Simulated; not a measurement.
# AlPt2: one candidate structure, part 3 of 4

Aim: relax AlPt2 from this start, structure listed in a database for this formula (Pnma, No. 62), and see where it ends.

DFT PBE, scalar-relativistic, plane waves, PAW.

## 4. The relaxation

Input file input.yaml:

```yaml
crystal:
  lattice:
    - [5.4468149541, 0.0, 0.0]
    - [0.0, 4.115811283, 0.0]
    - [0.0, 0.0, 7.9947231871]
  atoms:
    - { symbol: Al, position: [0.8075283217, 0.75, 0.8955358762] }
    - { symbol: Al, position: [0.1924716783, 0.25, 0.1044641238] }
    - { symbol: Al, position: [0.3075283217, 0.75, 0.6044641238] }
    - { symbol: Al, position: [0.6924716783, 0.25, 0.3955358762] }
    - { symbol: Pt, position: [0.4585735725, 0.75, 0.2898516398] }
    - { symbol: Pt, position: [0.5414264275, 0.25, 0.7101483602] }
    - { symbol: Pt, position: [0.9585735725, 0.75, 0.2101483602] }
    - { symbol: Pt, position: [0.0414264275, 0.25, 0.7898516398] }
    - { symbol: Pt, position: [0.3356285646, 0.75, 0.9322541331] }
    - { symbol: Pt, position: [0.6643714354, 0.25, 0.0677458669] }
    - { symbol: Pt, position: [0.8356285646, 0.75, 0.5677458669] }
    - { symbol: Pt, position: [0.1643714354, 0.25, 0.4322541331] }
basis:
  ecutwfc: 420
kpoints:
  mp_grid: { grid: [8, 10, 6] }
hamiltonian:
  xc: pbe
scf:
  occupations: { method: gaussian, width: 0.1 }
output:
  forces: true
  stress: true
  eigenvalues: true
relax:
  adjacent_minimum: "off"
  f_tol: 0.01
  max_steps: 80
  cell: { stress_tol: 0.05 }
```

The run is started by

```sh
> dft run input.yaml --threads 1 --pin off --max-ram 2560MiB --backend cpu --events-out ev --progress --plain --runs-dir out
```

What it wrote:

```text
Warning: RAYON_NUM_THREADS=1 ignored (pool sized by the plan → 1); use --threads N
Engine: dft, aarch64-unknown-linux-gnu
Pseudopotentials: kind: paw
Pseudopotential: Al, paw, valence charge 3, recommended cutoff 420 eV (normal), Al.paw
Pseudopotential: Pt, paw, valence charge 18, recommended cutoff 420 eV (normal), Pt.paw
Functional definition: PBE
  parameter kappa = 0.804
  parameter beta = 0.06672455060314922
  exchange = pbe_x(kappa = kappa, mu = beta*pi^2/3)
  correlation = pbe_c(beta = beta)
Crystal: 12 atoms, lattice volume = 179.226 Å³
Basis set: ecut = 420 eV, 3513 PW (Γ), exchange–correlation on 80×60×108 points (8 copies of the dense FFT grid, shifted against one another)
Bands: 94, of which v1, the nominal top of the filled ones, is band 78 counted from 1 (77 counted from 0)
Symmetry: 8 space group operations
Space group: Pnma (ITA 62), of the structure as read, at distance tolerance 5.6e-5 Å
k-points: 120 of 480
Non-local potential: Al, projectors of the file, l = 0: 2, l = 1: 2, l = 2: 1
Non-local potential: Pt, projectors of the file, l = 0: 3, l = 1: 2, l = 2: 2, l = 3: 1
PAW form: soft (Blöchl's): semilocal exchange-correlation on the pseudo side does not see the compensation charge
PAW one-centre angular grid: Al, 110 points (default); XC on 64 Gauss nodes
PAW one-centre angular grid: Pt, 590 points (default); XC on 64 Gauss nodes
Initial density: superposition of atomic densities (neutral atoms: chi_scale 0, normalization atom), corrected by the library's trained network
Initial wavefunctions: pseudopotential atomic-orbital guess
Functional: x = pbe(κ = 0.804, μ = 0.2195149727645171), c = pbe(β = 0.06672455060314922)
SCF iter   1: F=—  HF=-102344.339949 eV  |F-HF|=—  |Δ(HF+E_count)|=         —  Δρ=3.88e-3  dr2=1.07e-2  ethr=1.77e-3  ⟨swp⟩=5.2  Hψ=39822  notcnv=0  defer=333
preconditioner: auto → Kerker (q_TF=auto, 2.666 Å⁻¹)  [metal: Δε(μ)=0.015 eV  Ē_g=7.935 eV  σ=0.100 eV  W_gap=0.08  n_scr=56 (ndim 8)  ℏωp=26.6 eV  f_vac=0.000  D(μ)=4.44/eV (n_scr^D=32)]
SCF iter   2: F=—  HF=-102344.345960 eV  |F-HF|=—  |Δ(HF+E_count)|=   6.01e-3  Δρ=2.24e-3  dr2=3.59e-3  ethr=6.84e-6  ⟨swp⟩=2.0  Hψ=14420  notcnv=0  defer=360
SCF iter   3: F=—  HF=-102344.347697 eV  |F-HF|=—  |Δ(HF+E_count)|=   1.74e-3  Δρ=2.66e-4  dr2=9.28e-5  ethr=2.30e-6  ⟨swp⟩=2.3  Hψ=15466  notcnv=0  defer=360
SCF iter   4: F=—  HF=-102344.347679 eV  |F-HF|=—  |Δ(HF+E_count)|=   1.82e-5  Δρ=7.35e-5  dr2=1.09e-5  ethr=5.95e-8  ⟨swp⟩=2.8  Hψ=15751  notcnv=0  defer=360
SCF iter   5: F=—  HF=-102344.347676 eV  |F-HF|=—  |Δ(HF+E_count)|=   2.41e-6  Δρ=2.02e-5  dr2=8.23e-7  ethr=6.97e-9  ⟨swp⟩=2.6  Hψ=15236  notcnv=0  defer=360
SCF iter   6: F=-102344.347676 eV  HF=-102344.347676 eV  |F-HF|=1.13e-8  |Δ(HF+E_count)|=   2.12e-7  Δρ=4.13e-6  dr2=2.55e-8  ethr=6.41e-11  ⟨swp⟩=9.3  Hψ=48878  notcnv=0
SCF 1 converged in 6 iterations: F = -102344.347676 eV  dr2 = 2.55e-8
relax step   1: F+E_penalty+E_count = -102344.34767608 eV  Δ(F+E_penalty+E_count) = +0.000e0 eV  max|allowed force component| = 6.881e-2 eV/Å  Δτ_max = 0.0000 Å  P = +0.009 GPa  Ω = 179.226 Å³  (6 SCF iters, dr2 threshold 1.00e-7 eV, accepted)
Crystal: 12 atoms, lattice volume = 179.280 Å³
Basis set: ecut = 420 eV, 3533 PW (Γ), exchange–correlation on 80×60×108 points (8 copies of the dense FFT grid, shifted against one another)
Initial density: handed on by an earlier stage of this run
Initial wavefunctions: those handed on with the density
iter 1 solved again at ethr=1.73e-6 eV; its pass at ethr=3.10e-3 eV (dr2=2.70e-3 eV) is discarded
SCF iter   1: F=—  HF=-102344.352805 eV  |F-HF|=—  |Δ(HF+E_count)|=         —  Δρ=1.78e-3  dr2=2.70e-3  ethr=1.73e-6  ⟨swp⟩=2.0  Hψ=53566  notcnv=0
preconditioner: auto → Kerker (q_TF=auto, 2.666 Å⁻¹)  [metal: Δε(μ)=0.012 eV  Ē_g=7.935 eV  σ=0.100 eV  W_gap=0.07  n_scr=56 (ndim 8)  ℏωp=26.6 eV  f_vac=0.000  D(μ)=4.27/eV (n_scr^D=32)]
SCF iter   2: F=—  HF=-102344.352442 eV  |F-HF|=—  |Δ(HF+E_count)|=   3.64e-4  Δρ=1.00e-3  dr2=9.24e-4  ethr=1.73e-6  ⟨swp⟩=1.0  Hψ=11280  notcnv=0
SCF iter   3: F=—  HF=-102344.352256 eV  |F-HF|=—  |Δ(HF+E_count)|=   1.86e-4  Δρ=8.46e-5  dr2=1.01e-5  ethr=5.92e-7  ⟨swp⟩=2.0  Hψ=16000  notcnv=0
SCF iter   4: F=—  HF=-102344.352234 eV  |F-HF|=—  |Δ(HF+E_count)|=   2.27e-5  Δρ=1.61e-5  dr2=6.15e-7  ethr=6.45e-9  ⟨swp⟩=2.1  Hψ=17568  notcnv=0
iter 5 did not close the SCF: its close was put off for the readings that it lacked (scf_convergence_deferred on its scf_iter line)
SCF iter   5: F=-102344.352233 eV  HF=-102344.352233 eV  |F-HF|=2.06e-8  |Δ(HF+E_count)|=   9.79e-8  Δρ=4.74e-6  dr2=4.02e-8  ethr=3.94e-10  ⟨swp⟩=2.1  Hψ=16238  notcnv=0
SCF iter   6: F=-102344.352233 eV  HF=-102344.352233 eV  |F-HF|=1.48e-9  |Δ(HF+E_count)|=   1.00e-8  Δρ=9.43e-7  dr2=2.54e-9  ethr=2.58e-11  ⟨swp⟩=1.6  Hψ=30609  notcnv=0
SCF 2 converged in 6 iterations: F = -102344.352233 eV  dr2 = 2.54e-9
relax step   2: F+E_penalty+E_count = -102344.35223346 eV  Δ(F+E_penalty+E_count) = -4.557e-3 eV  max|allowed force component| = 3.086e-2 eV/Å  Δτ_max = 0.0163 Å  P = -0.025 GPa  Ω = 179.280 Å³  energy of the carried Pulay correction = -2.310e-5 eV  (6 SCF iters, dr2 threshold 5.70e-7 eV, accepted)
Crystal: 12 atoms, lattice volume = 179.253 Å³
iter 1 solved again at ethr=4.99e-7 eV; its pass at ethr=3.10e-3 eV (dr2=7.79e-4 eV) is discarded
SCF iter   1: F=—  HF=-102344.353518 eV  |F-HF|=—  |Δ(HF+E_count)|=         —  Δρ=8.96e-4  dr2=8.02e-4  ethr=4.99e-7  ⟨swp⟩=2.4  Hψ=40309  notcnv=0
preconditioner: auto → Kerker (q_TF=auto, 2.666 Å⁻¹)  [metal: Δε(μ)=0.023 eV  Ē_g=7.935 eV  σ=0.100 eV  W_gap=0.13  n_scr=56 (ndim 8)  ℏωp=26.6 eV  f_vac=0.000  D(μ)=4.21/eV (n_scr^D=24)]
SCF iter   2: F=—  HF=-102344.353412 eV  |F-HF|=—  |Δ(HF+E_count)|=   1.05e-4  Δρ=5.09e-4  dr2=2.84e-4  ethr=4.99e-7  ⟨swp⟩=1.0  Hψ=11280  notcnv=0
SCF iter   3: F=—  HF=-102344.353351 eV  |F-HF|=—  |Δ(HF+E_count)|=   6.15e-5  Δρ=5.31e-5  dr2=5.88e-6  ethr=1.82e-7  ⟨swp⟩=2.5  Hψ=16306  notcnv=0
SCF iter   4: F=—  HF=-102344.353318 eV  |F-HF|=—  |Δ(HF+E_count)|=   3.28e-5  Δρ=1.47e-5  dr2=3.18e-7  ethr=3.77e-9  ⟨swp⟩=2.0  Hψ=16804  notcnv=0
iter 5 did not close the SCF: its close was put off for the readings that it lacked (scf_convergence_deferred on its scf_iter line)
SCF iter   5: F=-102344.353318 eV  HF=-102344.353318 eV  |F-HF|=2.52e-9  |Δ(HF+E_count)|=   6.16e-8  Δρ=2.87e-6  dr2=1.16e-8  ethr=2.04e-10  ⟨swp⟩=2.0  Hψ=16811  notcnv=0
SCF iter   6: F=-102344.353318 eV  HF=-102344.353318 eV  |F-HF|=3.20e-10  |Δ(HF+E_count)|=  8.73e-11  Δρ=6.65e-7  dr2=8.45e-10  ethr=7.41e-12  ⟨swp⟩=1.5  Hψ=29476  notcnv=0
SCF 3 converged in 6 iterations: F = -102344.353318 eV  dr2 = 8.45e-10
relax step   3: F+E_penalty+E_count = -102344.35331801 eV  Δ(F+E_penalty+E_count) = -1.085e-3 eV  max|allowed force component| = 1.226e-2 eV/Å  Δτ_max = 0.0076 Å  P = +0.016 GPa  Ω = 179.253 Å³  energy of the carried Pulay correction = -1.159e-5 eV  (6 SCF iters, dr2 threshold 8.60e-8 eV, accepted)
[... 11 lines left out ...]
relax step   4: F+E_penalty+E_count = -102344.35341307 eV  Δ(F+E_penalty+E_count) = -9.506e-5 eV  max|allowed force component| = 2.163e-3 eV/Å  Δτ_max = 0.0029 Å  P = -0.056 GPa  Ω = 179.308 Å³  energy of the carried Pulay correction = -3.500e-5 eV  (6 SCF iters, dr2 threshold 3.11e-8 eV, accepted)
[... 12 lines left out ...]
relax step   5: F+E_penalty+E_count = -102344.35344942 eV  Δ(F+E_penalty+E_count) = -3.635e-5 eV  max|allowed force component| = 3.147e-4 eV/Å  Δτ_max = 0.0003 Å  P = +0.006 GPa  Ω = 179.255 Å³  energy of the carried Pulay correction = -1.221e-5 eV  (6 SCF iters, dr2 threshold 1.65e-8 eV, accepted)
Initial wavefunctions: pseudopotential atomic-orbital guess (no wavefunctions were taken with the density)
iter 1 solved again at ethr=5.83e-8 eV; its pass at ethr=3.10e-3 eV (dr2=9.09e-5 eV) is discarded
SCF iter   1: F=—  HF=-102344.353487 eV  |F-HF|=—  |Δ(HF+E_count)|=         —  Δρ=3.07e-5  dr2=6.14e-8  ethr=5.83e-8  ⟨swp⟩=3.0  Hψ=67390  notcnv=0
SCF iter   2: F=—  HF=-102344.353463 eV  |F-HF|=—  |Δ(HF+E_count)|=   2.37e-5  Δρ=1.56e-5  dr2=1.34e-8  ethr=3.93e-11  ⟨swp⟩=2.8  Hψ=21925  notcnv=0
SCF iter   3: F=—  HF=-102344.353464 eV  |F-HF|=—  |Δ(HF+E_count)|=   9.25e-7  Δρ=4.45e-6  dr2=1.19e-9  ethr=8.61e-12  ⟨swp⟩=1.0  Hψ=11280  notcnv=0
iter 4 did not close the SCF: its close was put off for the readings that it lacked (scf_convergence_deferred on its scf_iter line)
SCF iter   4: F=-102344.353464 eV  HF=-102344.353464 eV  |F-HF|=4.37e-11  |Δ(HF+E_count)|=   8.26e-8  Δρ=1.93e-7  dr2=3.57e-11  ethr=1.00e-12  ⟨swp⟩=1.2  Hψ=12474  notcnv=0
iter 5 did not close the SCF: its close was put off for the readings that it lacked (scf_convergence_deferred on its scf_iter line)
SCF iter   5: F=-102344.353464 eV  HF=-102344.353464 eV  |F-HF|=0.00e0  |Δ(HF+E_count)|=  2.91e-11  Δρ=6.91e-8  dr2=6.64e-12  ethr=1.00e-12  ⟨swp⟩=1.0  Hψ=11280  notcnv=0
iter 6 did not close the SCF: its close was put off for the readings that it lacked (scf_convergence_deferred on its scf_iter line)
SCF iter   6: F=-102344.353464 eV  HF=-102344.353464 eV  |F-HF|=4.37e-11  |Δ(HF+E_count)|=  2.91e-11  Δρ=3.75e-8  dr2=1.89e-12  ethr=1.00e-12  ⟨swp⟩=1.0  Hψ=11280  notcnv=0
iter 7 did not close the SCF: its close was put off for the readings that it lacked (scf_convergence_deferred on its scf_iter line)
SCF iter   7: F=-102344.353464 eV  HF=-102344.353464 eV  |F-HF|=0.00e0  |Δ(HF+E_count)|=  2.91e-11  Δρ=1.74e-8  dr2=3.88e-13  ethr=1.00e-12  ⟨swp⟩=1.0  Hψ=11280  notcnv=0
SCF iter   8: F=-102344.353464 eV  HF=-102344.353464 eV  |F-HF|=2.91e-11  |Δ(HF+E_count)|=  2.91e-11  Δρ=4.78e-9  dr2=2.90e-14  ethr=1.00e-12  ⟨swp⟩=1.0  Hψ=23185  notcnv=0
SCF 6 converged in 8 iterations: F = -102344.353464 eV  dr2 = 2.90e-14
relax step   6: F+E_penalty+E_count = -102344.35346379 eV  Δ(F+E_penalty+E_count) = -1.436e-5 eV  max|allowed force component| = 3.230e-4 eV/Å  Δτ_max = 0.0000 Å  P = +0.007 GPa  Ω = 179.255 Å³  stress off target by 8.60e-3 GPa  SCF on the basis re-selected at this cell (its energy is not comparable with the rows above)  (8 SCF iters)
basis re-selected at this cell: Δ(F+E_penalty+E_count) = -1.436e-5 eV, ΔP = +0.000 GPa vs the last step (what re-selecting the basis moved, of the pressure what is left beyond the Pulay correction that the steps carried, after the strain that the cell walked since its last selection, with what the two solves' SCF thresholds leave and, on support functions, any second-order correction that the steps lacked; it is no measure of the basis error at this ecutwfc). This SCF's stress stands 8.60e-3 GPa from its target on what of the cell is left free (relax.cell.stress_tol is 5.00e-2 GPa) and its largest allowed force component is 3.23e-4 eV/Å (relax.f_tol is 1.00e-2 eV/Å): within both
SCF converged after 8 iterations
Free energy (F): -102344.353464 eV
Harris-Foulkes:  -102344.353464 eV  (|F-HF|=2.91e-11)
Internal energy: -102344.332444 eV  (E = F + TS)
E sigma→0 (E₀):  -102344.342954 eV
Entropy (-TS):   -0.021020 eV (-1.752 meV/atom)
Fermi energy:    18.631661 eV
--- Per-component energies (eV) ---
  E_band       = -1549.000325
  E_kinetic    = 5211.295925
  E_local      = -15499.155891  (includes V_loc(G=0)·N_el)
  E_nonlocal   = 1634.063680
  E_hartree    = 5989.638805
  E_xc         = -2262.153298
  E_vxc        = -2550.492752  (∫ρ·V_xc dr)
  E_paw        = -77501.872060  (= ΣΔE_a)
  E_vpaw       = -2323.990494  (= ΣTr[D̂ρ^β])
  E_aug_tail   = 0.001597  (compensation charges beyond the density's cutoff)
  E_ewald      = -19916.151202
  E_smearing   = -0.021020  (= −TS)
  E_closure    = 0.000000  (closes the sum)
  Σ components = -102344.353464   (vs F -102344.353464, Δ=0.00e0)
--- Forces (eV/Å), atoms counted from 1 ---
  atom   1  Al     0.00014320    -0.00000000     0.00010345
  atom   2  Al    -0.00014320     0.00000000    -0.00010345
  atom   3  Al     0.00014320    -0.00000000    -0.00010345
  atom   4  Al    -0.00014320     0.00000000     0.00010345
  atom   5  Pt    -0.00015781     0.00000000    -0.00028556
  atom   6  Pt     0.00015781    -0.00000000     0.00028556
  atom   7  Pt    -0.00015781     0.00000000     0.00028556
  atom   8  Pt     0.00015781    -0.00000000    -0.00028556
  atom   9  Pt    -0.00032296     0.00000000     0.00012919
  atom  10  Pt     0.00032296     0.00000000    -0.00012919
  atom  11  Pt    -0.00032296     0.00000000    -0.00012919
  atom  12  Pt     0.00032296     0.00000000     0.00012919
  max |Σ_I F_I| component: 6.94e-18 eV/Å
--- Stress (GPa, compression-positive) ---
        0.008596       0.000000       0.000000
        0.000000       0.004283       0.000000
        0.000000       0.000000       0.006739
  P = ⅓ Tr σ = 0.0065 GPa (0.065 kbar)
--- Band table (eV; the first three rows and the last of 120) ---
  k-point 0: bands = ["-79.7775", "-79.7750", "-79.7707", "-79.7698", "-79.7506", "-79.7491", "-79.7423", "-79.7421", "-34.1426", "-34.1275", "-34.1227", "-34.0876", "-34.0738", "-34.0624", "-34.0604", "-34.0507", "-34.0458", "-34.0234", "-34.0126", "-34.0105", "-33.9901", "-33.9858", "-33.9848", "-33.9836", "-33.9658", "-33.9495", "-33.9399", "-33.9330", "-33.9318", "-33.8945", "-33.8892", "-33.8865", "7.9197", "10.4030", "10.4032", "11.8277", "11.9658", "12.5021", "12.8345", "12.8377", "12.8553", "12.9224", "13.3190", "13.3669", "13.4115", "13.4172", "13.6183", "13.7549", "13.9521", "14.0379", "14.0541", "14.1945", "14.8968", "14.9671", "15.3474", "15.3760", "15.4526", "15.6060", "15.6374", "15.6430", "15.7680", "15.8625", "16.1509", "16.2150", "16.3148", "16.3558", "16.3927", "16.6161", "16.8386", "17.0757", "17.1117", "17.2275", "17.4906", "17.4942", "17.5729", "17.9953", "18.0020", "18.1558", "18.8601", "19.4660", "20.2359", "20.7385", "21.0830", "22.4703", "22.9983", "23.3478", "23.4129", "23.9069", "23.9079", "24.3427", "25.4279", "25.7387", "25.8245", "25.8413"]
  k-point 1: bands = ["-79.7773", "-79.7752", "-79.7706", "-79.7698", "-79.7505", "-79.7492", "-79.7422", "-79.7421", "-34.1414", "-34.1259", "-34.1243", "-34.0936", "-34.0737", "-34.0576", "-34.0561", "-34.0559", "-34.0421", "-34.0242", "-34.0118", "-34.0101", "-33.9932", "-33.9896", "-33.9886", "-33.9812", "-33.9615", "-33.9489", "-33.9408", "-33.9339", "-33.9278", "-33.8964", "-33.8891", "-33.8868", "7.9995", "9.7466", "10.9964", "11.9180", "11.9277", "12.5597", "12.7841", "12.8681", "12.9168", "12.9461", "13.3082", "13.3192", "13.4265", "13.4276", "13.5585", "13.6897", "13.9379", "14.0307", "14.1114", "14.1664", "14.8412", "15.0110", "15.1125", "15.2994", "15.4426", "15.5152", "15.6943", "15.7591", "15.7616", "15.9406", "16.2048", "16.2163", "16.3316", "16.3928", "16.5569", "16.5771", "16.8345", "17.0235", "17.0490", "17.3215", "17.4037", "17.4848", "17.6176", "17.8891", "17.9897", "18.6685", "18.7363", "19.3784", "20.2488", "20.4625", "20.8917", "22.3416", "22.9292", "23.2885", "23.7488", "23.8645", "24.4231", "24.4392", "25.0877", "25.7320", "25.7511", "25.9587"]
  k-point 2: bands = ["-79.7769", "-79.7757", "-79.7704", "-79.7699", "-79.7502", "-79.7495", "-79.7422", "-79.7422", "-34.1381", "-34.1283", "-34.1212", "-34.1040", "-34.0724", "-34.0631", "-34.0509", "-34.0443", "-34.0404", "-34.0273", "-34.0099", "-34.0084", "-34.0016", "-33.9974", "-33.9878", "-33.9816", "-33.9545", "-33.9459", "-33.9437", "-33.9367", "-33.9190", "-33.9016", "-33.8888", "-33.8875", "8.2362", "9.1339", "11.3908", "11.7953", "12.2057", "12.6687", "12.7506", "12.9553", "13.0002", "13.0119", "13.2221", "13.2665", "13.4096", "13.4539", "13.4692", "13.5424", "13.8854", "13.9715", "14.0951", "14.3457", "14.6877", "14.8457", "14.9651", "15.1655", "15.4507", "15.4542", "15.6352", "15.8296", "15.9628", "15.9720", "16.1702", "16.3341", "16.4330", "16.5072", "16.5694", "16.7454", "16.8935", "16.8994", "17.0616", "17.0841", "17.3802", "17.5964", "17.7382", "17.9576", "18.2577", "18.3327", "19.2044", "19.2643", "19.5146", "20.8157", "20.9322", "21.3655", "23.2000", "23.2206", "23.8110", "24.3091", "24.6893", "24.8742", "24.9490", "25.5562", "25.6461", "26.1362"]
  k-point 119: bands = ["-79.7723", "-79.7723", "-79.7723", "-79.7723", "-79.7469", "-79.7469", "-79.7469", "-79.7469", "-34.1050", "-34.1050", "-34.1050", "-34.1050", "-34.0734", "-34.0734", "-34.0734", "-34.0734", "-34.0327", "-34.0327", "-34.0327", "-34.0327", "-33.9731", "-33.9731", "-33.9731", "-33.9731", "-33.9507", "-33.9507", "-33.9507", "-33.9507", "-33.9069", "-33.9069", "-33.9069", "-33.9069", "11.4574", "11.4574", "11.4574", "11.4574", "11.8743", "11.8743", "11.8743", "11.8743", "13.4468", "13.4468", "13.4468", "13.4468", "13.9760", "13.9760", "13.9760", "13.9760", "14.3430", "14.3430", "14.3430", "14.3430", "14.5398", "14.5398", "14.5398", "14.5398", "15.1873", "15.1873", "15.1873", "15.1873", "15.8196", "15.8196", "15.8196", "15.8196", "16.1637", "16.1637", "16.1637", "16.1637", "16.5309", "16.5309", "16.5309", "16.5309", "16.9005", "16.9005", "16.9005", "16.9005", "18.4969", "18.4969", "18.4969", "18.4969", "20.6841", "20.6841", "20.6841", "20.6841", "22.2179", "22.2179", "22.2179", "22.2179", "25.7562", "25.7562", "25.7562", "25.7562", "26.5483", "26.5483"]
--- Relaxed structure (5 steps of the walk, 5 accepted, 1 SCFs on fresh bases) ---
  F+E_penalty+E_count = -102344.35346379 eV   max|allowed force component| = 3.230e-4 eV/Å   (the final SCF, on the basis selected at the relaxed cell)
  cell:  # Å, volume = 179.2549 Å³
    - [5.462640476616552, 0.0, 0.0]
    - [0.0, 4.106177420123413, 0.0]
    - [0.0, 0.0, 7.991542273139387]
  atoms:
    - { symbol: Al, position: [0.8101113510907059, 0.7500000000000001, 0.8965616279161728] }
    - { symbol: Al, position: [0.1898886489092942, 0.25, 0.10343837208382732] }
    - { symbol: Al, position: [0.3101113510907058, 0.7500000000000001, 0.6034383720838272] }
    - { symbol: Al, position: [0.6898886489092942, 0.25, 0.3965616279161728] }
    - { symbol: Pt, position: [0.4554694969587685, 0.7500000000000001, 0.29015565592216463] }
    - { symbol: Pt, position: [0.5445305030412316, 0.25, 0.7098443440778356] }
    - { symbol: Pt, position: [0.9554694969587681, 0.7500000000000001, 0.20984434407783542] }
    - { symbol: Pt, position: [0.04453050304123155, 0.25, 0.7901556559221644] }
    - { symbol: Pt, position: [0.33969870942490715, 0.7500000000000001, 0.9310938419757833] }
    - { symbol: Pt, position: [0.6603012905750928, 0.25, 0.06890615802421675] }
    - { symbol: Pt, position: [0.8396987094249072, 0.7500000000000001, 0.5689061580242167] }
    - { symbol: Pt, position: [0.16030129057509285, 0.25, 0.4310938419757833] }
```

It took 13 min on 1 thread of Arm Neoverse V1, shared host; peak memory 1.4 GiB.

The steps of the relaxation:

| step | E - E(step 1) (eV/cell) | largest force component (eV/Å) | pressure (GPa) | volume (Å³) |
| --- | --- | --- | --- | --- |
| 1 | 0.0000 | 0.0688 | 0.01 | 179.23 |
| 2 | -0.0046 | 0.0309 | -0.03 | 179.28 |
| 3 | -0.0056 | 0.0123 | 0.02 | 179.25 |
| 4 | -0.0057 | 0.0022 | -0.06 | 179.31 |
| 5 | -0.0058 | 0.0003 | 0.01 | 179.25 |
| 6 | -0.0058 | 0.0003 | 0.01 | 179.25 |

Step 1 is the start. Step 6 repeats the geometry before it on a plane-wave basis chosen anew for that cell, so its energy need not be comparable with the rows above.

|  | before | after | change |
| --- | --- | --- | --- |
| a (Å) | 5.447 | 5.463 | +0.3 % |
| b (Å) | 4.116 | 4.106 | -0.2 % |
| c (Å) | 7.995 | 7.992 | 0.0 % |
| volume (Å³/atom) | 14.94 | 14.94 | 0.0 % |
| shortest distance (Å) | 2.564 | 2.565 | 0.0 % |
| space group (0.01 Å) | Pnma | Pnma | same |

Forces and stress were held to the start's 8 operations: a distortion of lower symmetry was not tested.

(Part 3 of 4 ends here.)
